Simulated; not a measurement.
# Mg3Zn (P-6m2): convergence with ecutfock ratio

Aim: find how far ecutfock ratio must go before the results for Mg3Zn settle, at PBE0. This setting moves, with any that are tied to it; all else stays.

Program: an electronic-structure code. These are calculated values, not measurements. Logs are shortened: lines on timing, memory, paths and dates and some standing lists are left out, and cuts for length are marked.

## (1) Starting point

Symmetry: P-6m2, No. 187, hexagonal system. The conventional cell has a = 3.101 Å, b = 3.101 Å, c = 9.694 Å, α = 90.00°, β = 90.00°, γ = 120.00°. Zn (site symmetry -6m2) is surrounded by 6 Mg at 2.87 Å and 6 Zn at 3.10 Å. Mg (site symmetry 3m) has 3 Zn at 2.87 Å and 9 Mg at 3.10 to 3.16 Å as nearest neighbours. Mg (site symmetry -6m2) is surrounded by 12 Mg at 3.10 to 3.16 Å.

The cell comes from a database or a generator and needn't be the stable form of this composition.

## (2) With ecutfock ratio 1

input.yaml reads:

```yaml
crystal:
  lattice:
    - [3.1013462303, 0.0, 0.0]
    - [-1.5506731152, 2.6858446214, 0.0]
    - [0.0, 0.0, 9.69360411]
  atoms:
    - { symbol: Zn, position: [0.0, 0.0, 0.5] }
    - { symbol: Mg, position: [0.6666666667, 0.3333333333, 0.2690866] }
    - { symbol: Mg, position: [0.6666666667, 0.3333333333, 0.7309134] }
    - { symbol: Mg, position: [0.0, 0.0, 0.0] }
hamiltonian:
  xc: pbe0
  pseudopotentials: { kind: paw }
kpoints:
  mp_grid: { grid: [5, 5, 2] }
scf:
  occupations: { method: gaussian, width: 0.05 }
  exx: { ecutfock_ratio: 1 }
output:
  forces: true
  stress: true
  eigenvalues: true
```

Potentials or basis: built-in PAW.

Started as:

```
$ dft run input.yaml --threads 2 --pin off --max-ram 5632MiB --backend cpu --events-out ev --progress --plain --runs-dir out
```

The log of the run:

```text
Warning: output.stress: scf.convergence.dr2_threshold = 1e-7 eV (the SCF's general default) is looser than the 4e-10 eV advised for a printed stress (1e-10 eV for each atom of the cell: 4). What an SCF threshold leaves in a stress goes as its square root, and in the free energy as the threshold itself, and one threshold admits the most on a small cell: of the crystals measured, under no hybrid functional and no lock of the moments, on runs that ended without the residual-converged pass, on stresses that held no estimate of that error, the worst erred by over 100 MPa in a component at 1e-7 eV an atom and by under 5 at 1e-10. Set scf.convergence.dr2_threshold to 4e-10 eV or tighter. The threshold is an SCF's pass mark: one that does not reach it within its budget of iterations ends unconverged, or closes short of it on a stop that the run arms, and scf.convergence.dr2_threshold's page says what that costs each kind of run
Warning: output.stress: scf.exx.energy_threshold = 1e-6 eV is looser than the 4e-8 eV advised for a stress under a hybrid functional (1e-8 eV for each atom of the cell: 4). Every SCF of the exchange loop can meet its threshold on dr2 while the loop round them stops early: no threshold on dr2 bounds what that leaves in the stress. Set scf.exx.energy_threshold to 4e-8 eV or tighter. The threshold is the loop's pass mark: a loop that does not reach it within its budget of cycles ends unconverged, and scf.exx.energy_threshold's page has the law
settings of this run that can trade accuracy for cost: scf.exx.ecutfock_ratio: 1 (norm-conserving) | under the files' recommended ratio and basis.ecutrho_ratio (paw). Do not mix this run's numbers with those of runs without the same settings; the input reference describes each key
Warning: RAYON_NUM_THREADS=2 ignored (pool sized by the plan → 2); use --threads N
Engine: dft, x86_64-unknown-linux-gnu
Pseudopotentials: kind: paw
Pseudopotential: Zn, paw, valence charge 12, recommended cutoff 420 eV (normal), Zn.paw
Pseudopotential: Mg, paw, valence charge 10, recommended cutoff 420 eV (normal), Mg.paw
Functional definition: PBE0
  parameter a = 0.25
  parameter kappa = 0.804
  parameter beta = 0.06672455060314922
  exchange = (1 - a)*pbe_x(kappa = kappa, mu = beta*pi^2/3) + a*exact_x
  correlation = pbe_c(beta = beta)
Crystal: 4 atoms, lattice volume = 80.745 Å³
Basis set: ecut = 420 eV, 1569 PW (Γ), exchange–correlation on 48×48×144 points (8 copies of the dense FFT grid, shifted against one another)
[... 96 lines left out ...]
  E_aug_tail   = -0.000369  (compensation charges beyond the density's cutoff)
  E_ewald      = -3293.708232
  E_core_change = 0.476860  (= ΣΔE_core)
  E_smearing   = -0.002120  (= −TS)
  E_closure    = 0.000000  (closes the sum)
  Σ components = -9091.561748   (vs F -9091.561748, Δ=0.00e0)
--- Forces (eV/Å), atoms counted from 1 ---
  atom   1  Zn     0.00000000    -0.00000000     0.00000000
  atom   2  Mg     0.00000000     0.00000000    -0.07645255
  atom   3  Mg     0.00000000     0.00000000     0.07645255
  atom   4  Mg     0.00000000    -0.00000000     0.00000000
  max |Σ_I F_I| component: 9.25e-18 eV/Å
--- Stress (GPa, compression-positive) ---
        2.334370       0.000000       0.000000
        0.000000       2.334370       0.000000
        0.000000       0.000000      -2.550704
  P = ⅓ Tr σ = 0.7060 GPa (7.060 kbar)
--- Band table (eV; the first three rows and the last of 10) ---
  k-point 0: bands = ["-74.9843", "-74.9842", "-74.7986", "-39.8653", "-39.8647", "-39.8573", "-39.8573", "-39.8573", "-39.8573", "-39.6822", "-39.6654", "-39.6654", "-3.2132", "-3.0246", "-3.0246", "-2.8500", "-2.8500", "-2.7392", "-0.5352", "-0.3010", "4.5744", "5.9035", "13.8915", "14.5857", "19.0585", "19.0585"]
  k-point 1: bands = ["-74.9843", "-74.9842", "-74.7986", "-39.8656", "-39.8644", "-39.8573", "-39.8573", "-39.8573", "-39.8573", "-39.6822", "-39.6654", "-39.6654", "-3.2132", "-3.0246", "-3.0246", "-2.8499", "-2.8499", "-2.6170", "-1.4502", "1.8523", "1.8879", "9.4389", "10.0687", "18.3234", "19.1198", "19.1198"]
  k-point 2: bands = ["-74.9832", "-74.9832", "-74.7976", "-39.8689", "-39.8688", "-39.8633", "-39.8631", "-39.8600", "-39.8600", "-39.6807", "-39.6768", "-39.6681", "-3.1454", "-3.0467", "-2.9837", "-2.9136", "-2.8691", "-1.7656", "0.3992", "0.7000", "5.6303", "7.1848", "13.1236", "14.2741", "14.4977", "15.2690"]
  k-point 9: bands = ["-74.9809", "-74.9809", "-74.7953", "-39.8867", "-39.8865", "-39.8723", "-39.8723", "-39.8594", "-39.8593", "-39.6942", "-39.6803", "-39.6777", "-3.1255", "-3.1253", "-2.9767", "-2.9208", "-2.8196", "4.0000", "4.6976", "5.0526", "5.2771", "8.5782", "8.7334", "8.9941", "9.5640", "10.0297"]
settings of this run that can trade accuracy for cost: scf.exx.ecutfock_ratio: 1 (norm-conserving) | under the files' recommended ratio and basis.ecutrho_ratio (paw). Do not mix this run's numbers with those of runs without the same settings; the input reference describes each key
```

Wall time 12 s (2 threads of Intel Xeon 6975P-C (Granite Rapids), shared host); peak memory 0.91 GiB.

What came out:

```yaml
Free_energy: -9091.5617 eV
Pressure: 0.7 GPa
Largest_force: 0.076 eV/Å
Band_gap_on_the_k_mesh: none (metal or under the smearing width)
```

## (3) With ecutfock ratio 2

input.yaml, as its differences from that of step 2:

```diff
@@ -17,3 +17,3 @@
   occupations: { method: gaussian, width: 0.05 }
-  exx: { ecutfock_ratio: 1 }
+  exx: { ecutfock_ratio: 2 }
 output:
```

Potentials or basis: built-in PAW.

Started as:

```
$ dft run input.yaml --threads 2 --pin off --max-ram 5632MiB --backend cpu --events-out ev --progress --plain --runs-dir out
```

Run time: 13 s. Hardware: 2 threads of Intel Xeon 6975P-C (Granite Rapids), shared host; peak memory 0.99 GiB.

What came out:

* Free energy: -9091.6779 eV
* Pressure: 0.7 GPa
* Largest force: 0.077 eV/Å
* Band gap on the k mesh: none (metal or under the smearing width)

## (4) With ecutfock ratio 3

input.yaml, as its differences from that of step 3:

```diff
@@ -17,3 +17,3 @@
   occupations: { method: gaussian, width: 0.05 }
-  exx: { ecutfock_ratio: 2 }
+  exx: { ecutfock_ratio: 3 }
 output:
```

Started as:

```
$ dft run input.yaml --threads 2 --pin off --max-ram 5632MiB --backend cpu --events-out ev --progress --plain --runs-dir out
```

It took 14 s on 2 threads of Intel Xeon 6975P-C (Granite Rapids), shared host; peak memory 1.1 GiB.

It converged, with:

```
Free energy            : -9091.6784 eV
Pressure               : 0.7 GPa
Largest force          : 0.077 eV/Å
Band gap on the k mesh : none (metal or under the smearing width)
```

## (5) With ecutfock ratio 4

input.yaml, as its differences from that of step 4:

```diff
@@ -17,3 +17,3 @@
   occupations: { method: gaussian, width: 0.05 }
-  exx: { ecutfock_ratio: 3 }
+  exx: { ecutfock_ratio: 4 }
 output:
```

Started as:

```
$ dft run input.yaml --threads 2 --pin off --max-ram 5632MiB --backend cpu --events-out ev --progress --plain --runs-dir out
```

It took 14 s on 2 threads of Intel Xeon 6975P-C (Granite Rapids), shared host; peak memory 1.1 GiB.

The run converged. Its results:

| Item | Value |
| --- | --- |
| Free energy | -9091.6784 eV |
| Pressure | 0.7 GPa |
| Largest force | 0.077 eV/Å |
| Band gap on the k mesh | none (metal or under the smearing width) |

## (6) Result

| ecutfock ratio | energy less the tightest run, at zero smearing (meV/atom) | SCF cycles | CPU time (s) | peak memory (GiB) |
| --- | --- | --- | --- | --- |
| 1 | 29.17 | 38 | 22 | 0.91 |
| 2 | 0.12 | 38 | 24 | 0.99 |
| 3 | 0.00 | 39 | 26 | 1.1 |
| 4 | 0.00 | 40 | 26 | 1.1 |

Against the tightest run, the energy stays within 1 meV/atom from 2 on. The tightest run that finished is the yardstick and may itself not be fully converged.

Caveats: all runs use coarse meshes; the PAW data sets come from PBE, with cores solved anew for the run's functional, which leaves a small shift of forces and pressure; the thresholds are loose for stress.
